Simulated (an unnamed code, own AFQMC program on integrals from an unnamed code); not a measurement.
# The platinum atom (triplet): quantum Monte Carlo beside coupled cluster, def2-TZVPP, part 2 of 2

unnamed code, Gaussian basis, and an in-house AFQMC program on its integrals; all values are calculated; def2-TZVPP, frozen cores. Earlier steps stand in the parts before.

## Step 8: wB97M-V (unrestricted)

File in.yaml:

```yaml
crystal:
  periodic: [false, false, false]
  atoms:
    - {symbol: Pt, position_ang: [0.000000, 0.000000, 0.000000]}
basis:
  gaussian: {orbitals: def2-TZVPP}
magnetization: {spin_polarized: true, initial_magnetization: 2}
hamiltonian: {xc: {name: wB97M-V}}
output: {orbitals: {seedname: orbitals}}
```

The run is started by

```sh
$ dft run in.yaml --threads 1 --pin off --events-out ev --progress --plain --max-ram 5632MiB --backend cpu
```

Standard output, shortened:

```text
Functional definition: wB97M-V
  name "wB97M-V"
  cite "Mardirossian & Head-Gordon, J. Chem. Phys. 144, 214110 (2016) doi:10.1063/1.4952647"
  cite "Becke, J. Chem. Phys. 107, 8554 (1997) doi:10.1063/1.475007"
  cite "Vydrov & Van Voorhis, J. Chem. Phys. 133, 244103 (2010) doi:10.1063/1.3521275"
  # Of w^i u^j: cxij and so on, Table III.
[...]
  gx(w, u) = 1 - cx + cx01*u + cx10*w
  gss(w, u) = css00 + css04*u^4 + css10*w + css20*w^2 + css43*w^4*u^3
  gos(w, u) = cos00 + cos10*w + (cos20 + cos21*u)*w^2 + (cos60 + cos61*u)*w^6
[...]
      + integral(e_c_pw_mod_opposite_spin*gos(b97_w_opposite, b97_u_opposite)) + vv10(b, c)
385 factors; their error is unknown
68 factors; integrals over basis functions are off by at most 1.9e-4 eV
[...]
mean field -3242.81965569 eV, -119.1714242845 hartree, gradient 4.6e-6 eV, S^2 2.001797; 4 other end points of the search recorded, 0 dependent functions left out
reference -3242.81968546 eV, -119.1714253785 hartree; 10, 8 occupied and 46, 48 virtual orbitals, 385 factors
Total energy: -3242.81968546 eV, -119.1714253785 hartree
```

Wall time 9 s (1 thread of AMD EPYC 7R13 (Zen 3), shared host).

From the report: ⟨S²⟩ of the determinant 2.002 (pure triplet: 2.00).

## Step 9: B2PLYP (unrestricted)

Changes to in.yaml since step 8:

```diff
@@ -7,3 +7,3 @@
 magnetization: {spin_polarized: true, initial_magnetization: 2}
-hamiltonian: {xc: {name: wB97M-V}}
-output: {orbitals: {seedname: orbitals}}
+hamiltonian: {xc: {name: B2PLYP}}
+correlation: {electrons: outside_noble_gas}
```

Same command.

Standard output, shortened:

```text
Functional definition: B2PLYP
  name "B2PLYP"
  cite "Grimme, J. Chem. Phys. 124, 034108 (2006) doi:10.1063/1.2148954"
  cite "Becke, Phys. Rev. A 38, 3098 (1988) doi:10.1103/PhysRevA.38.3098"
  cite "Lee, Yang & Parr, Phys. Rev. B 37, 785 (1988) doi:10.1103/PhysRevB.37.785"
[...]
387 factors; integrals over basis functions are off by at most 1.8e-4 eV
[...]
mean field -3237.00209074 eV, -118.9576327159 hartree, gradient 1.1e-8 eV, S^2 2.000932; 8 other end points of the search recorded, 0 dependent functions left out
4 core orbitals not correlated: weight in the atoms' cores, before any rotation towards them, 1.000 or more for the frozen orbitals, at most 0.000 for the correlated occupied ones
reference -3237.00218757 eV, -118.9576362743 hartree; 6, 4 occupied and 46, 48 virtual orbitals, 387 factors
second order -9.72583535 eV of doubles, -0.00000000 eV of singles
Total energy: -3239.62816311 eV, -119.0541390956 hartree
```

Run time: 10 s. Hardware: 1 thread of AMD EPYC 7R13 (Zen 3), shared host.

From the report: ⟨S²⟩ of the determinant 2.001 (pure triplet: 2.00).

## Step 10: Phaseless AFQMC, CISD trial on UHF

It reads the integrals that the CCSD(T) run on this determinant wrote.

The run is started by

```sh
$ afqmc ham --method phaseless --trial cisd --walkers 4000 --populations 20 --least-time 60 --time-step 0.005 --steps-per-block 50 --equilibration-blocks 40 --max-blocks 4000 --target-error 0.00011 --factor-cut 1e-05 --start spin_pure --seed 1632 --release-times 0.24,0.5,1,1.5 --release-step 0.02 --release-every 3 --taylor-order 6
```

Standard output:

```text
orbitals 52  electrons 6 4  factors 387 of 387
reference energy -118.39983089 Eh
CCSD correlation -0.28638341 Eh in 13 cycles, weight of the determinant in the CISD state 0.9192
energy of the start -118.686119 Eh
 block  time / (1/Eh)  mean weight  energy / Eh
     1     0.250  0.9998  -118.686015
     2     0.500  0.9999  -118.690799
     3     0.750  0.9997  -118.692961
     4     1.000  1.0000  -118.694383
     5     1.250  1.0002  -118.695298
     6     1.500  0.9998  -118.695177
     7     1.750  0.9999  -118.695531
     8     2.000  1.0001  -118.696019
     9     2.250  0.9997  -118.696513
    10     2.500  0.9997  -118.697012
    11     2.750  1.0003  -118.698115
    13     3.250  1.0005  -118.697153
    15     3.750  0.9998  -118.696756
    17     4.250  0.9999  -118.696590
    19     4.750  0.9999  -118.696658
    21     5.250  0.9998  -118.697884
    23     5.750  1.0002  -118.697621
    25     6.250  0.9996  -118.697255
    27     6.750  0.9999  -118.697195
    29     7.250  1.0002  -118.697227
    31     7.750  1.0000  -118.697787
    33     8.250  1.0000  -118.697113
    35     8.750  1.0004  -118.697707
    37     9.250  1.0001  -118.698304
    39     9.750  0.9996  -118.696649
    41    10.250  1.0002  -118.697251
    43    10.750  1.0002  -118.697097
    45    11.250  1.0005  -118.697533
    47    11.750  1.0006  -118.697445
    49    12.250  1.0003  -118.697569
    51    12.750  0.9999  -118.696998
    53    13.250  1.0000  -118.697852
    55    13.750  1.0001  -118.697810
    57    14.250  1.0001  -118.697917
    59    14.750  0.9999  -118.696836
    61    15.250  0.9997  -118.696821
    63    15.750  1.0006  -118.697213
    65    16.250  1.0001  -118.696565
    67    16.750  1.0005  -118.695791
    69    17.250  1.0001  -118.697495
    71    17.750  0.9998  -118.696465
    73    18.250  1.0003  -118.696928
    75    18.750  1.0001  -118.696885
    77    19.250  1.0002  -118.697148
    79    19.750  1.0002  -118.696681
    81    20.250  0.9998  -118.696086
    83    20.750  1.0000  -118.696635
    85    21.250  1.0003  -118.696550
    87    21.750  0.9992  -118.696664
    89    22.250  0.9998  -118.696424
    91    22.750  1.0002  -118.695989
    93    23.250  0.9998  -118.697571
    95    23.750  1.0007  -118.695832
    97    24.250  1.0002  -118.695702
    99    24.750  1.0002  -118.696036
   101    25.250  1.0003  -118.696402
   103    25.750  1.0006  -118.697374
   105    26.250  0.9997  -118.697348
   107    26.750  0.9999  -118.696258
   109    27.250  1.0000  -118.697015
error from the spread of 20 populations
released: time / (1/Eh)  energy / Eh  error  mean overlap
  0.24  -118.697031  0.000091  0.9979
  0.50  -118.697224  0.000084  0.9976
  1.00  -118.697324  0.000120  0.9961
  1.50  -118.697422  0.000107  0.9931
energy -118.696811 +/- 0.000106 Eh
```

Energy -3229.9048 ± 0.0029 eV. Caveats: constraint bias not in the error.

## Step 11: Phaseless AFQMC, single-determinant trial on UHF

It reads the integrals that the CCSD(T) run on this determinant wrote.

The run is started by

```sh
$ afqmc ham --method phaseless --trial hf --walkers 4000 --populations 20 --least-time 40 --time-step 0.005 --steps-per-block 20 --equilibration-blocks 160 --max-blocks 4000 --target-error 0.00057 --factor-cut 1e-05 --start spin_pure --seed 3897 --taylor-order 6
```

Standard output:

```text
orbitals 52  electrons 6 4  factors 387 of 387
reference energy -118.39983089 Eh
CCSD correlation -0.28638341 Eh in 13 cycles, weight of the determinant in the CISD state 0.9192
energy of the start -118.399858 Eh
 block  time / (1/Eh)  mean weight  energy / Eh
     1     0.100  1.0024  -118.502858
     2     0.200  1.0026  -118.564012
     3     0.300  1.0025  -118.602069
     4     0.400  1.0024  -118.627437
     5     0.500  1.0018  -118.645362
     6     0.600  1.0014  -118.657319
     7     0.700  1.0011  -118.665874
     8     0.800  1.0006  -118.671587
     9     0.900  1.0009  -118.677391
    10     1.000  1.0005  -118.678240
    14     1.400  1.0002  -118.683701
    27     2.700  1.0001  -118.698946
    40     4.000  1.0002  -118.696192
    53     5.300  0.9995  -118.700489
    66     6.600  1.0003  -118.698517
    79     7.900  1.0001  -118.691784
    92     9.200  1.0000  -118.700229
   105    10.500  0.9998  -118.698573
   118    11.800  1.0002  -118.688425
   131    13.100  1.0004  -118.693868
   144    14.400  1.0003  -118.695500
   157    15.700  0.9995  -118.697801
   170    17.000  0.9993  -118.692739
   183    18.300  1.0000  -118.696545
   196    19.600  1.0003  -118.696075
   209    20.900  1.0003  -118.698062
   222    22.200  0.9999  -118.693483
   235    23.500  1.0004  -118.694633
   248    24.800  1.0002  -118.693954
   261    26.100  1.0006  -118.696206
   274    27.400  1.0001  -118.697028
   287    28.700  0.9999  -118.692928
   300    30.000  1.0000  -118.689824
   313    31.300  1.0003  -118.695583
   326    32.600  1.0009  -118.694445
   339    33.900  1.0004  -118.697229
   352    35.200  0.9998  -118.693469
   365    36.500  1.0001  -118.695786
   378    37.800  0.9998  -118.692679
   391    39.100  1.0004  -118.694141
   404    40.400  0.9998  -118.695999
   417    41.700  1.0004  -118.694534
   430    43.000  1.0000  -118.691454
   443    44.300  1.0004  -118.695042
   456    45.600  0.9999  -118.691414
   469    46.900  1.0004  -118.689922
   482    48.200  0.9996  -118.690350
   495    49.500  0.9996  -118.691143
   508    50.800  1.0006  -118.697106
   521    52.100  1.0000  -118.695097
   534    53.400  1.0003  -118.689932
   547    54.700  1.0001  -118.692065
error from the spread of 20 populations
energy -118.694580 +/- 0.000636 Eh
```

Energy -3229.8441 ± 0.0173 eV. Caveats: constraint bias not in the error.

## Step 12: Free-projection AFQMC, CISD trial on UHF

It reads the integrals that the CCSD(T) run on this determinant wrote.

The run is started by

```sh
$ afqmc ham --method free --trial cisd --walkers 4000 --time-step 0.03 --max-blocks 4000 --target-error 0.00023 --factor-cut 1e-05 --seed 7683 --times 0,0.21,0.42,0.81,1.2,1.8,2.4,3 --taylor-order 8
```

Standard output:

```text
orbitals 52  electrons 6 4  factors 387 of 387
reference energy -118.39983089 Eh
CCSD correlation -0.28638341 Eh in 13 cycles, weight of the determinant in the CISD state 0.9192
repeat  energy at the last time / Eh  error
    10  -118.697608  0.000244
    20  -118.697617  0.000144
    30  -118.697562  0.000131
time / (1/Eh)  energy / Eh  error  mean overlap
  0.00  -118.686180  0.000028  1.0878
  0.21  -118.693382  0.000046  1.0868
  0.42  -118.695464  0.000041  1.0868
  0.81  -118.696692  0.000046  1.0854
  1.20  -118.697066  0.000050  1.0877
  1.80  -118.697317  0.000072  1.0904
  2.40  -118.697459  0.000106  1.0943
  3.00  -118.697578  0.000128  1.0921
energy -118.697578 +/- 0.000128 Eh
```

Energy -3229.9257 ± 0.0035 eV. Caveats: remainder of the start not in the error.

## Step 13: AFQMC on the ladder

On the UHF determinant, counted from CCSDT(Q) (a yardstick, not exact):

```csv
level,energy (eV),from CCSDT(Q) (kcal/mol),statistical error (kcal/mol)
HF,-3221.8235,+186.80,
MP2,-3230.0681,-3.33,
CCSD,-3229.6164,+7.09,
CCSD(T),-3229.9318,-0.18,
CCSDT(Q),-3229.9238,0.00,
"Phaseless AFQMC, CISD trial, step 0.005, 4000 walkers",-3229.9048,+0.44,0.07
"Phaseless AFQMC, single-determinant trial, step 0.005, 4000 walkers",-3229.8441,+1.84,0.40
"Free-projection AFQMC, CISD trial, step 0.03, 4000 walkers",-3229.9257,-0.04,0.08
```

The functionals' totals stand on their own zeros and serve differences with other points: PBE -3246.394 eV; r2SCAN -3246.518 eV; PBE0 -3245.129 eV; B3LYP -3246.627 eV; wB97M-V -3242.820 eV; B2PLYP -3239.628 eV.

## Step 14: Results

What follows sums up all 2 parts.

| quantity | value |
| --- | --- |
| CCSD(T) on UHF from CCSDT(Q) | -0.18 kcal/mol |
| Phaseless AFQMC, CISD trial on UHF from CCSDT(Q) | +0.44 ± 0.07 kcal/mol |
| Phaseless AFQMC, single-determinant trial on UHF from CCSDT(Q) | +1.84 ± 0.40 kcal/mol |
| Free-projection AFQMC, CISD trial on UHF from CCSDT(Q) | -0.04 ± 0.08 kcal/mol |

On UHF the phaseless walk with the CISD trial lies +0.44 kcal/mol from CCSDT(Q), 7 times its error bar. A single-determinant trial moves the result by +1.40 kcal/mol. Free projection has no constraint; at the last time it gives -0.04 ± 0.08 kcal/mol, and from a start that isn't spin pure other spins can mix in. Error bars are statistical and leave out the constraint, the time step and what remains of the start. Pt carries a core potential, and spin-orbit coupling is left out.
